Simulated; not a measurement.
# BW2: one candidate structure, part 2 of 2

Aim: relax BW2 from this start, structure reported for this formula (I4/mcm, No. 140), and see where it ends.

DFT r2SCAN, scalar-relativistic, plane waves, PAW. Earlier steps stand in the parts before.

## Step 4: Changed: hubbard.sites [{species: W, l: d, u_eff: 6.0}], hubbard.double_counting amf, n_extra_bands 4, accuracy medium, ecutwfc left out

Contents of input.yaml:

```yaml
crystal:
  lattice:
    - [-2.7797545425, 2.7797545425, 2.3804822405]
    - [2.7797545425, -2.7797545425, 2.3804822405]
    - [2.7797545425, 2.7797545425, -2.3804822405]
  atoms:
    - { symbol: B, position: [0.25, 0.25, 0.0] }
    - { symbol: B, position: [0.75, 0.75, 0.0] }
    - { symbol: W, position: [0.6699374032, 0.1699374032, 0.8398748063] }
    - { symbol: W, position: [0.1699374032, 0.3300625968, 0.5] }
    - { symbol: W, position: [0.3300625968, 0.8300625968, 0.1601251937] }
    - { symbol: W, position: [0.8300625968, 0.6699374032, 0.5] }
kpoints:
  mp_grid: { grid: [10, 10, 10] }
hamiltonian:
  xc: r2scan
  hubbard: { sites: [{ species: W, l: d, u_eff: 6.0 }], double_counting: amf }
scf:
  occupations: { method: gaussian, width: 0.1 }
  n_extra_bands: 4
output:
  forces: true
  eigenvalues: true
  stress: true
accuracy: medium
```

On the command line:

```sh
$ dft run input.yaml --threads 1 --pin off --max-ram 2560MiB --backend cpu --events-out ev --progress --plain --runs-dir out
```

The log of the run (excerpt; [...] marks lines left out):

```text
Warning: RAYON_NUM_THREADS=1 ignored (pool sized by the plan → 1); use --threads N
B: projections on atomic orbitals take those of the free atom [He] 2s2 2p1, of charge +0.00 (hamiltonian.pseudopotentials.projection_atoms); the dataset's partial waves leave at most 3.0e-9 of an orbital's norm unspanned inside its sphere
W: projections on atomic orbitals take those of the free atom [Kr 4d10 4f14] 5s2 5p6 5d4 6s2, of charge +0.00 (hamiltonian.pseudopotentials.projection_atoms); the dataset's partial waves leave at most 6.5e-5 of an orbital's norm unspanned inside its sphere
scf.n_extra_bands = 4 over 31 filled bands (N_el = 62.0): the run solves 35 bands
[...]
Pseudopotentials: kind: paw
Pseudopotential: B, paw, valence charge 3, recommended cutoff 500 eV (meta_gga), B.paw
Pseudopotential: W, paw, valence charge 14, recommended cutoff 500 eV (meta_gga), W.paw
Functional definition: r2SCAN
[...]
SCF converged after 10 iterations
Free energy (F): -41904.544482 eV
[...]
E sigma→0 (E₀):  -41904.539615 eV
Entropy (-TS):   -0.009734 eV (-1.622 meV/atom)
Fermi energy:    21.658683 eV
[...]
DFT+U double counting: amf (around mean field; hamiltonian.hubbard.double_counting)
--- Forces (eV/Å), atoms counted from 1 ---
  atom   1  B     -0.00000000     0.00000000     0.00000000
  atom   2  B     -0.00000000    -0.00000000     0.00000000
  atom   3  W      0.10817750     0.10817750     0.00000000
  atom   4  W     -0.10817750     0.10817750    -0.00000000
  atom   5  W     -0.10817750    -0.10817750     0.00000000
  atom   6  W      0.10817750    -0.10817750    -0.00000000
[...]
--- Stress (GPa, compression-positive) ---
        1.832259       0.000000       0.000000
        0.000000       1.832259       0.000000
        0.000000      -0.000000       6.199228
  P = ⅓ Tr σ = 3.2879 GPa (32.879 kbar)
--- Band table (eV; the first three rows and the last of 102) ---
[...]
Occupation matrices written to <dir>
```

Run time: 59 s. Hardware: 1 thread of Intel Xeon Platinum 8259CL at 2.50GHz (Skylake/Cascade Lake), shared host; peak memory 1.1 GiB.

| run | ending | energy change | pressure (GPa) | gap (eV) | force (eV/Å) | cycles | time |
| --- | --- | --- | --- | --- | --- | --- | --- |
| step 3 | converged | 0 | 0.0 | 0.00 | 0.00 | - | 2.9 min |
| variant | converged | -106.1 meV/atom (U changed: no physical gain or loss) | 3.3 | 0.00 | 0.15 | 10 | 59 s |

Changing the Hubbard U, band count and accuracy level moves the energy by -106.1 meV/atom, and the pressure goes from 0.0 to 3.3 GPa and the largest force goes from 0.00 to 0.15 eV/Å. The U term adds an energy of its own, so the shift says nothing about which run is better.

## Step 5: Results

What follows sums up all 2 parts.

Formation energies count from the elements, computed with the same settings in runs not shown here.

| quantity | value |
| --- | --- |
| cell (conventional) | a = 5.560 Å, b = 5.560 Å, c = 4.761 Å, α = 90.00°, β = 90.00°, γ = 90.00° |
| space group | I4/mcm (No. 140) |
| volume | 12.26 Å³/atom |
| gap on the mesh | none (metal) |
| formation energy from the elements | -0.264 eV/atom |

In words: The space group stayed I4/mcm, and from the first guess the volume stayed at 12.26 Å³/atom. With -0.26 eV/atom it lies under the elements, which doesn't yet make it stable against other compounds of them. Spin-orbit coupling is left out for W.
